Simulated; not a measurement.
# YbPb: pressure against volume, part 2 of 2

How stiff is YbPb, and at what volume does the pressure vanish? The cell is scaled evenly, atoms carried along, and solved with LAPW, PAW and all-electron datasets made for the crystal.

DFT PBE; a database cell (COD). «Crystal datasets» are all-electron PAW datasets made for this crystal. Earlier steps stand in the parts before.

## 7. Volume × 1.02, LAPW

input.yaml reads:

```yaml
crystal:
  lattice:
    - [3.6194508483, 0.0, 0.0]
    - [0.0, 3.6194508483, 0.0]
    - [0.0, 0.0, 4.4724246986]
  atoms:
    - { symbol: Yb, position: [0.5, 0.5, 0.5] }
    - { symbol: Pb, position: [0.0, 0.0, 0.0] }
kpoints:
  mp_grid: { grid: [9, 9, 8] }
scf:
  occupations: { method: fermi_dirac, width: 0.03 }
hamiltonian:
  xc: pbe
  pseudopotentials: { kind: all_electron, lapw: { basis_error: 0.001 } }
output:
  forces: true
  stress: true
  eigenvalues: true
```

Output (excerpt; [...] marks lines left out):

```text
LAPW: plane waves up to 7.256 Å⁻¹, error target 1.0e-3 eV per atom; small_component_spin mean_spin; Yb in spheres of 1.810 Å, 34 of its electrons in bands, Dirac shells []; Pb in spheres of 1.589 Å, 36 of its electrons in bands, Dirac shells []
[...]
Pseudopotentials: kind: all_electron
Pseudopotential: Yb, LAPW, valence charge 34, Koelling and Harmon's equation, gaussian nucleus
Pseudopotential: Pb, LAPW, valence charge 36, Koelling and Harmon's equation, gaussian nucleus
Functional definition: PBE
[...]
Crystal: 2 atoms, lattice volume = 58.591 Å³
Basis set: ecut = 200.5694002429388 eV, 371 PW (Γ), exchange–correlation at level 2
Bands: 42, of which v1, the nominal top of the filled ones, is band 35 counted from 1 (34 counted from 0)
Symmetry: 16 space group operations
Space group: P4/mmm (ITA 123), of the structure as read, at distance tolerance 3.9e-5 Å
k-points: 75 of 648
[...]
SCF iter   1: F=—  HF=-950613.633739 eV  |F-HF|=—  |Δ(HF+E_count)|=         —  Δρ=5.65e-2  dr2=4.71e0  ethr=6.73e-3  ⟨swp⟩=2.0  Hψ=18901  notcnv=0
[...]
the basis was enlarged: its passes take 264.6 KiB over the memory plan, 1 of 1 planned eigensolver slots
[...]
SCF iter  20: F=-950610.712741 eV  HF=-950610.712741 eV  |F-HF|=4.66e-10  |Δ(HF+E_count)|=   1.47e-8  Δρ=6.72e-7  dr2=4.46e-10  ethr=1.44e-11  ⟨swp⟩=2.0  Hψ=9604  notcnv=0
[...]
SCF converged after 20 iterations
Free energy (F): -950610.712741 eV
[...]
E sigma→0 (E₀):  -950610.710901 eV
Entropy (-TS):   -0.003681 eV (-1.840 meV/atom)
Fermi energy:    15.529503 eV
[...]
--- Forces (eV/Å), atoms counted from 1 ---
  atom   1  Yb    -0.00000000     0.00000000     0.00000000
  atom   2  Pb     0.00000000     0.00000000     0.00000000
[...]
--- Stress (GPa, compression-positive) ---
        0.176839       0.000000       0.000000
        0.000000       0.176839       0.000000
        0.000000       0.000000      -0.216690
  P = ⅓ Tr σ = 0.0457 GPa (0.457 kbar)
--- Band table (eV; the first three rows and the last of 75) ---
[...]
```

It took 34 s on 1 thread, shared host.

In short: pressure 0.05 GPa; no gap.

## 8. Volume × 1.02, PAW

input.yaml, as its differences from that of step 7:

```diff
@@ -14,3 +14,3 @@
   xc: pbe
-  pseudopotentials: { kind: all_electron, lapw: { basis_error: 0.001 } }
+  pseudopotentials: { kind: paw }
 output:
@@ -19 +19,2 @@
   eigenvalues: true
+  efg: { contact_densities: true }
```

Output (excerpt; [...] marks lines left out):

```text
Yb, Pb: output.efg is read without spin–orbit coupling, which moves field gradients at and beside such atoms by some per cent and up to a factor of two; PAW files take it under magnetization.noncollinear and magnetization.spin_orbit
[...]
Pseudopotentials: kind: paw
Pseudopotential: Yb, paw, valence charge 24, recommended cutoff 420 eV (normal)
Pseudopotential: Pb, paw, valence charge 14, recommended cutoff 420 eV (normal)
Functional definition: PBE
[...]
Crystal: 2 atoms, lattice volume = 58.591 Å³
Basis set: ecut = 420 eV, 1159 PW (Γ), exchange–correlation on 50×50×60 points (8 copies of the dense FFT grid, shifted against one another)
Bands: 23, of which v1, the nominal top of the filled ones, is band 19 counted from 1 (18 counted from 0)
Symmetry: 16 space group operations
Space group: P4/mmm (ITA 123), of the structure as read, at distance tolerance 3.9e-5 Å
k-points: 75 of 648
[...]
Free energy (F): -25702.396887 eV
[...]
E sigma→0 (E₀):  -25702.395042 eV
Entropy (-TS):   -0.003690 eV (-1.845 meV/atom)
Fermi energy:    12.354158 eV
[...]
--- Forces (eV/Å), atoms counted from 1 ---
  atom   1  Yb     0.00000000    -0.00000000    -0.00000000
  atom   2  Pb     0.00000000     0.00000000     0.00000000
[...]
--- Stress (GPa, compression-positive) ---
        0.168233       0.000000       0.000000
        0.000000       0.168233       0.000000
        0.000000       0.000000      -0.226895
  P = ⅓ Tr σ = 0.0365 GPa (0.365 kbar)
--- PAW observables at the nuclei: V_zz in 10²¹ V/m², potentials from the cell's mean, atoms counted from 1 ---
  atom   1  Yb V_zz =    -2.241107   η = 0.0000   by run symmetry: allowed
            electrostatic potential = -13562.540605 V   contact ρ = 6428956.445368 e/Å³
  atom   2  Pb V_zz =   -36.910298   η = 0.0000   by run symmetry: allowed
            electrostatic potential = -17482.331834 V   contact ρ = 16532175.443082 e/Å³
--- Band table (eV; the first three rows and the last of 75) ---
[... band rows left out ...]
[...]
```

Wall time 6.2 s (1 thread, shared host).

Result: pressure 0.04 GPa; no gap; Vzz Yb1 -2.24 (η = 0.00), Pb2 -36.9 (η = 0.00) (10²¹ V/m²).

## 9. Volume × 1.06, LAPW

input.yaml reads:

```yaml
crystal:
  lattice:
    - [3.6661585915, 0.0, 0.0]
    - [0.0, 3.6661585915, 0.0]
    - [0.0, 0.0, 4.53013977]
  atoms:
    - { symbol: Yb, position: [0.5, 0.5, 0.5] }
    - { symbol: Pb, position: [0.0, 0.0, 0.0] }
kpoints:
  mp_grid: { grid: [9, 9, 8] }
scf:
  occupations: { method: fermi_dirac, width: 0.03 }
hamiltonian:
  xc: pbe
  pseudopotentials: { kind: all_electron, lapw: { basis_error: 0.001 } }
output:
  forces: true
  stress: true
  eigenvalues: true
```

Output (excerpt; [...] marks lines left out):

```text
LAPW: plane waves up to 7.158 Å⁻¹, error target 1.0e-3 eV per atom; small_component_spin mean_spin; Yb in spheres of 1.833 Å, 34 of its electrons in bands, Dirac shells []; Pb in spheres of 1.609 Å, 36 of its electrons in bands, Dirac shells []
[...]
Pseudopotentials: kind: all_electron
Pseudopotential: Yb, LAPW, valence charge 34, Koelling and Harmon's equation, gaussian nucleus
Pseudopotential: Pb, LAPW, valence charge 36, Koelling and Harmon's equation, gaussian nucleus
Functional definition: PBE
[...]
Crystal: 2 atoms, lattice volume = 60.888 Å³
Basis set: ecut = 195.18960618757157 eV, 371 PW (Γ), exchange–correlation at level 2
Bands: 42, of which v1, the nominal top of the filled ones, is band 35 counted from 1 (34 counted from 0)
Symmetry: 16 space group operations
Space group: P4/mmm (ITA 123), of the structure as read, at distance tolerance 3.9e-5 Å
k-points: 75 of 648
[...]
SCF iter   1: F=—  HF=-950613.495259 eV  |F-HF|=—  |Δ(HF+E_count)|=         —  Δρ=5.48e-2  dr2=4.81e0  ethr=6.87e-3  ⟨swp⟩=2.0  Hψ=18901  notcnv=0
[...]
the basis was enlarged: its passes take 264.6 KiB over the memory plan, 1 of 1 planned eigensolver slots
[...]
SCF iter  18: F=-950610.703059 eV  HF=-950610.703059 eV  |F-HF|=1.36e-8  |Δ(HF+E_count)|=   1.26e-7  Δρ=3.68e-6  dr2=1.54e-8  ethr=2.88e-10  ⟨swp⟩=2.0  Hψ=9608  notcnv=0
[...]
SCF converged after 18 iterations
Free energy (F): -950610.703059 eV
[...]
E sigma→0 (E₀):  -950610.701197 eV
Entropy (-TS):   -0.003724 eV (-1.862 meV/atom)
Fermi energy:    14.828659 eV
[...]
--- Forces (eV/Å), atoms counted from 1 ---
  atom   1  Yb    -0.00000000     0.00000000     0.00000000
  atom   2  Pb    -0.00000000    -0.00000000     0.00000000
[...]
--- Stress (GPa, compression-positive) ---
       -1.198791       0.000000       0.000000
        0.000000      -1.198791       0.000000
        0.000000       0.000000      -1.636500
  P = ⅓ Tr σ = -1.3447 GPa (-13.447 kbar)
--- Band table (eV; the first three rows and the last of 75) ---
[...]
```

It took 33 s on 1 thread, shared host.

This run gives: pressure -1.34 GPa; no gap.

## 10. Volume × 1.06, PAW

input.yaml, as its differences from that of step 9:

```diff
@@ -14,3 +14,3 @@
   xc: pbe
-  pseudopotentials: { kind: all_electron, lapw: { basis_error: 0.001 } }
+  pseudopotentials: { kind: paw }
 output:
@@ -19 +19,2 @@
   eigenvalues: true
+  efg: { contact_densities: true }
```

Output (excerpt; [...] marks lines left out):

```text
Yb, Pb: output.efg is read without spin–orbit coupling, which moves field gradients at and beside such atoms by some per cent and up to a factor of two; PAW files take it under magnetization.noncollinear and magnetization.spin_orbit
[...]
Pseudopotentials: kind: paw
Pseudopotential: Yb, paw, valence charge 24, recommended cutoff 420 eV (normal)
Pseudopotential: Pb, paw, valence charge 14, recommended cutoff 420 eV (normal)
Functional definition: PBE
[...]
Crystal: 2 atoms, lattice volume = 60.888 Å³
Basis set: ecut = 420 eV, 1207 PW (Γ), exchange–correlation on 50×50×64 points (8 copies of the dense FFT grid, shifted against one another)
Bands: 23, of which v1, the nominal top of the filled ones, is band 19 counted from 1 (18 counted from 0)
Symmetry: 16 space group operations
Space group: P4/mmm (ITA 123), of the structure as read, at distance tolerance 3.9e-5 Å
k-points: 75 of 648
[...]
Free energy (F): -25702.387082 eV
[...]
E sigma→0 (E₀):  -25702.385215 eV
Entropy (-TS):   -0.003734 eV (-1.867 meV/atom)
Fermi energy:    11.773203 eV
[...]
--- Forces (eV/Å), atoms counted from 1 ---
  atom   1  Yb     0.00000000     0.00000000     0.00000000
  atom   2  Pb    -0.00000000     0.00000000     0.00000000
[...]
--- Stress (GPa, compression-positive) ---
       -1.207013       0.000000       0.000000
        0.000000      -1.207013       0.000000
        0.000000       0.000000      -1.646048
  P = ⅓ Tr σ = -1.3534 GPa (-13.534 kbar)
--- PAW observables at the nuclei: V_zz in 10²¹ V/m², potentials from the cell's mean, atoms counted from 1 ---
  atom   1  Yb V_zz =    -1.954036   η = 0.0000   by run symmetry: allowed
            electrostatic potential = -13561.861922 V   contact ρ = 6428952.016031 e/Å³
  atom   2  Pb V_zz =   -36.084563   η = 0.0000   by run symmetry: allowed
            electrostatic potential = -17481.641600 V   contact ρ = 16532188.837552 e/Å³
--- Band table (eV; the first three rows and the last of 75) ---
[... band rows left out ...]
[...]
```

It took 7 s on 1 thread, shared host.

Read from it: pressure -1.35 GPa; no gap; Vzz Yb1 -1.95 (η = 0.00), Pb2 -36.1 (η = 0.00) (10²¹ V/m²).

## 11. Volume × 1.06, crystal datasets

input.yaml, as its differences from that of step 10:

```diff
@@ -14,3 +14,3 @@
   xc: pbe
-  pseudopotentials: { kind: paw }
+  pseudopotentials: { kind: all_electron, datasets: crystal }
 output:
```

Output (excerpt; [...] marks lines left out):

```text
[...]
band count auto-derived: 25 (N_el = 38.0; filled up to band 19; 23 by the electrons, moments and atoms)
Yb, Pb: output.efg is read without spin–orbit coupling, which moves field gradients at and beside such atoms by some per cent and up to a factor of two; PAW files take it under magnetization.noncollinear and magnetization.spin_orbit
[...]
Pseudopotentials: kind: all_electron
Pseudopotential: Yb, paw, valence charge 24, recommended cutoff 280 eV (normal), Koelling and Harmon's equation, gaussian nucleus
Pseudopotential: Pb, paw, valence charge 14, recommended cutoff 280 eV (normal), Koelling and Harmon's equation, gaussian nucleus
Functional definition: PBE
[...]
Crystal: 2 atoms, lattice volume = 60.888 Å³
Basis set: ecut = 280 eV, 629 PW (Γ), exchange–correlation on 48×48×50 points (8 copies of the dense FFT grid, shifted against one another)
[...]
Fermi energy:    14.828647 eV
[...]
  The terms above E_closure are by the made datasets' own strengths, without shells solved beside the bands.
--- Forces (eV/Å), atoms counted from 1 ---
  atom   1  Yb     0.00000000     0.00000000     0.00000000
  atom   2  Pb    -0.00000000     0.00000000     0.00000000
[...]
--- Stress (GPa, compression-positive) ---
       -1.199446       0.000000       0.000000
        0.000000      -1.199446       0.000000
        0.000000       0.000000      -1.636351
  P = ⅓ Tr σ = -1.3451 GPa (-13.451 kbar)
--- PAW observables at the nuclei: V_zz in 10²¹ V/m², potentials from the cell's mean, atoms counted from 1 ---
  atom   1  Yb V_zz =    -1.955578   η = 0.0000   by run symmetry: allowed
            electrostatic potential = -13561.834788 V   contact ρ = 6426282.570587 e/Å³
  atom   2  Pb V_zz =   -36.117952   η = -0.0000   by run symmetry: allowed
            electrostatic potential = -17481.635164 V   contact ρ = 16521028.238767 e/Å³
--- Band table (eV; the first three rows and the last of 75) ---
[... band rows left out ...]
[...]
```

Run time: 18 s. Hardware: 1 thread, shared host.

This run gives: pressure -1.35 GPa; no gap; Vzz Yb1 -1.96 (η = 0.00), Pb2 -36.1 (η = 0.00) (10²¹ V/m²).

## 12. Fits

The rows at scale 1 come from earlier runs of the unscaled cell with the same settings.

| method | volume (Å³/atom) | F above the lowest (meV/atom) | pressure (GPa) | Vzz Yb1 (10²¹ V/m²) | Vzz Pb2 (10²¹ V/m²) |
| --- | --- | --- | --- | --- | --- |
| LAPW | 27.012 | 26.1 | 3.89 | – | – |
| LAPW | 28.146 | 6.3 | 1.78 | – | – |
| LAPW | 28.721 | 1.6 | 0.86 | – | – |
| LAPW | 29.295 | 0.0 | 0.05 | – | – |
| LAPW | 30.444 | 4.8 | -1.34 | – | – |
| PAW | 27.012 | 26.0 | 3.88 | -2.98 | -39.08 |
| PAW | 28.146 | 6.2 | 1.77 | -2.59 | -37.89 |
| PAW | 28.721 | 1.6 | 0.85 | -2.41 | -37.38 |
| PAW | 29.295 | 0.0 | 0.04 | -2.24 | -36.91 |
| PAW | 30.444 | 4.9 | -1.35 | -1.95 | -36.08 |
| crystal datasets | 27.012 | – | 3.89 | -3.01 | -39.01 |
| crystal datasets | 28.721 | – | 0.86 | -2.41 | -37.36 |
| crystal datasets | 30.444 | – | -1.35 | -1.96 | -36.12 |

## 13. What came out

This closing draws on all 2 parts.

```
                      quantity           value
     equilibrium volume (LAPW)  29.331 Å³/atom
           bulk modulus (LAPW)          39 GPa
its pressure derivative (LAPW)             4.5
      equilibrium volume (PAW)  29.324 Å³/atom
            bulk modulus (PAW)          39 GPa
 its pressure derivative (PAW)             4.5
```

In words: A third-order Birch-Murnaghan fit to the LAPW pressures puts zero pressure at 29.33 Å³/atom, +2.1 % from the given cell, with a bulk modulus of 39 GPa. Shape and positions are held, so a fully relaxed modulus can be lower. PAW's volume lies -0.02 % and its modulus less than 0.1 % from LAPW's. No thermal or zero-point expansion is included. Spin-orbit coupling is left out, though the cell holds Pb; in elements this heavy it can shift bands and gaps by tenths of an eV.
